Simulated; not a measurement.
**TiO (triplet): geometry optimisation**

Aim: relax a generated start of TiO (triplet) and see which bonds hold.

Program: an electronic-structure code, Gaussian basis. Level of theory: UKS PBE0/def2-SVP. These are calculated values, not measurements.

**1. Where the work starts**

2 atoms, charge 0, spin multiplicity 3.

Atoms are counted from 1 here; the program's logs count them from 0.

Bond lengths: Ti1–O2 1.630 Å.

The start is a generated structure. Sticks and bond lists go by distance. 

**2. The run**

Input file in.yaml:

```yaml
crystal:
  periodic: [false, false, false]
  atoms:
    - {symbol: Ti, position_ang: [0.132080, -0.481590, 0.324580]}
    - {symbol: O, position_ang: [-1.066250, -0.450080, -0.779880]}
basis:
  gaussian: {orbitals: def2-SVP}
magnetization: {spin_polarized: true, initial_magnetization: 2}
hamiltonian: {xc: pbe0}
relax: {f_tol: 0.01, max_steps: 150}
```

The run is started by

```sh
dft run in.yaml --threads 1 --pin off --events-out ev --progress --plain --max-ram 16896MiB --backend cuda --devices 0, --max-vram 18GiB
```

The program printed:

```text
Functional definition: PBE0
  name "PBE0"
  cite "Adamo & Barone, J. Chem. Phys. 110, 6158 (1999) doi:10.1063/1.478522"
  cite "Perdew, Burke & Ernzerhof, Phys. Rev. Lett. 77, 3865 (1996) doi:10.1103/PhysRevLett.77.3865"
  parent pbe
  parameter a = 0.25
  parameter kappa = 0.804
  parameter beta = 0.06672455060314922
  exchange = (1 - a)*pbe_x(kappa = kappa, mu = beta*pi^2/3) + a*exact_x
  correlation = pbe_c(beta = beta)
533 factors; integrals over basis functions are off by at most 1.6e-4 eV
mean field evaluation 1: about -25140.0083 eV, gradient 4.7e1 eV
mean field evaluation 2: about -24958.7389 eV, gradient 1.7e2 eV
mean field evaluation 4: about -25148.8953 eV, gradient 5.2e0 eV
mean field evaluation 8: about -25149.1041 eV, gradient 3.4e-1 eV
mean field evaluation 16: about -25149.1061 eV, gradient 9.3e-5 eV
mean field -25149.10606742 eV, -924.2126013013 hartree, gradient 2.3e-5 eV, S^2 2.020116; 1 other end points of the search recorded, 0 dependent functions left out
the calculation of the forces begins
reference -25149.10610563 eV, -924.2126027054 hartree; 16, 14 occupied and 29, 31 virtual orbitals, 533 factors
relax step   1: F+E_penalty+E_count = -25149.10606742 eV  Δ(F+E_penalty+E_count) = +0.000e0 eV  max|allowed force component| = 1.528e0 eV/Å  Δτ_max = 0.0000 Å  (42 SCF iters, accepted)
these checks for a lower state are left out or cut short: starts, cluster_reference, orbital_swaps, neighbouring_geometries, increment
533 factors; integrals over basis functions are off by at most 1.5e-4 eV
mean field -25149.14475450 eV, -924.2140230252 hartree, gradient 2.3e-5 eV, S^2 2.016890; 0 other end points of the search recorded, 0 dependent functions left out
the calculation of the forces begins
reference -25149.14479252 eV, -924.2140244224 hartree; 16, 14 occupied and 29, 31 virtual orbitals, 533 factors
relax step   2: F+E_penalty+E_count = -25149.14475450 eV  Δ(F+E_penalty+E_count) = -3.869e-2 eV  max|allowed force component| = 5.887e-1 eV/Å  Δτ_max = 0.0133 Å  (40 SCF iters, accepted)
these checks for a lower state are left out or cut short: starts, cluster_reference, orbital_swaps, neighbouring_geometries, increment
533 factors; integrals over basis functions are off by at most 1.5e-4 eV
mean field evaluation 32: about -25149.1252 eV, gradient 7.7e-1 eV
mean field -25149.15080224 eV, -924.2142452755 hartree, gradient 2.3e-5 eV, S^2 2.015258; 0 other end points of the search recorded, 0 dependent functions left out
the calculation of the forces begins
reference -25149.15084012 eV, -924.2142466677 hartree; 16, 14 occupied and 29, 31 virtual orbitals, 533 factors
relax step   3: F+E_penalty+E_count = -25149.15080224 eV  Δ(F+E_penalty+E_count) = -6.048e-3 eV  max|allowed force component| = 3.987e-2 eV/Å  Δτ_max = 0.0080 Å  (39 SCF iters, accepted)
these checks for a lower state are left out or cut short: starts, cluster_reference, orbital_swaps, neighbouring_geometries, increment
533 factors; integrals over basis functions are off by at most 1.5e-4 eV
mean field -25149.15079929 eV, -924.2142451672 hartree, gradient 1.2e-5 eV, S^2 2.015453; 0 other end points of the search recorded, 0 dependent functions left out
the calculation of the forces begins
reference -25149.15083719 eV, -924.2142465601 hartree; 16, 14 occupied and 29, 31 virtual orbitals, 533 factors
relax step   4: F+E_penalty+E_count = -25149.15079929 eV  Δ(F+E_penalty+E_count) = +2.947e-6 eV  max|allowed force component| = 4.190e-2 eV/Å  Δτ_max = 0.0010 Å  (32 SCF iters, rejected (line search))
these checks for a lower state are left out or cut short: starts, cluster_reference, orbital_swaps, neighbouring_geometries, increment
533 factors; integrals over basis functions are off by at most 1.5e-4 eV
mean field -25149.15082866 eV, -924.2142462465 hartree, gradient 2.0e-5 eV, S^2 2.015353; 0 other end points of the search recorded, 0 dependent functions left out
the calculation of the forces begins
reference -25149.15086655 eV, -924.2142476390 hartree; 16, 14 occupied and 29, 31 virtual orbitals, 533 factors
relax step   5: F+E_penalty+E_count = -25149.15082866 eV  Δ(F+E_penalty+E_count) = -2.642e-5 eV  max|allowed force component| = 6.225e-6 eV/Å  Δτ_max = 0.0005 Å  (33 SCF iters, accepted)
533 factors; integrals over basis functions are off by at most 1.5e-4 eV
mean field evaluation 64: about -25149.1507 eV, gradient 6.9e-2 eV
mean field -25149.15082866 eV, -924.2142462465 hartree, gradient 2.0e-5 eV, S^2 2.015353; 2 other end points of the search recorded, 0 dependent functions left out
the calculation of the forces begins
reference -25149.15086655 eV, -924.2142476390 hartree; 16, 14 occupied and 29, 31 virtual orbitals, 533 factors
Total energy: -25149.15086655 eV, -924.2142476390 hartree
Atom 0 at     0.116796    -0.481188     0.310494 Å, force    -0.000006     0.000000    -0.000006 eV/Å
Atom 1 at    -1.050966    -0.450482    -0.765794 Å, force     0.000006    -0.000000     0.000006 eV/Å
Dipole moment:     0.508760    -0.013378     0.468906 e Å
```

Run time: 7 s. Hardware: 1 × NVIDIA H100 80GB HBM3 with 1 thread of AMD EPYC 7R13 (Zen 3), shared host; peak host memory 1.7 GiB.

Along the way:

```
step  energy from step 1 (eV)  largest force component (eV/Å)
   1                   0.0000                          1.5283
   2                  -0.0387                          0.5887
   3                  -0.0447                          0.0399
   4                  -0.0447                          0.0419
   5                  -0.0448                          0.0000
```

The bond:

```
  bond  before (Å)  after (Å)  change (Å)
Ti1–O2       1.630      1.588      -0.042
```

Mulliken charges at the end point, from the report:

```
atom  value (e)
 Ti1       0.45
  O2      -0.45
```

At the end: Bond lengths: Ti1–O2 1.588 Å.

**3. Results**

| quantity | value |
| --- | --- |
| steps | 5 |
| energy gained | 0.045 eV |
| shift from the start (rms) | 0.021 Å |
| total energy | -25149.1509 eV |
| dipole moment | 3.32 D |
| ⟨S²⟩ | 2.015 |

What this shows: The bonds of the start are those of the end. Ti1–O2 went from 1.630 to 1.588 Å. 
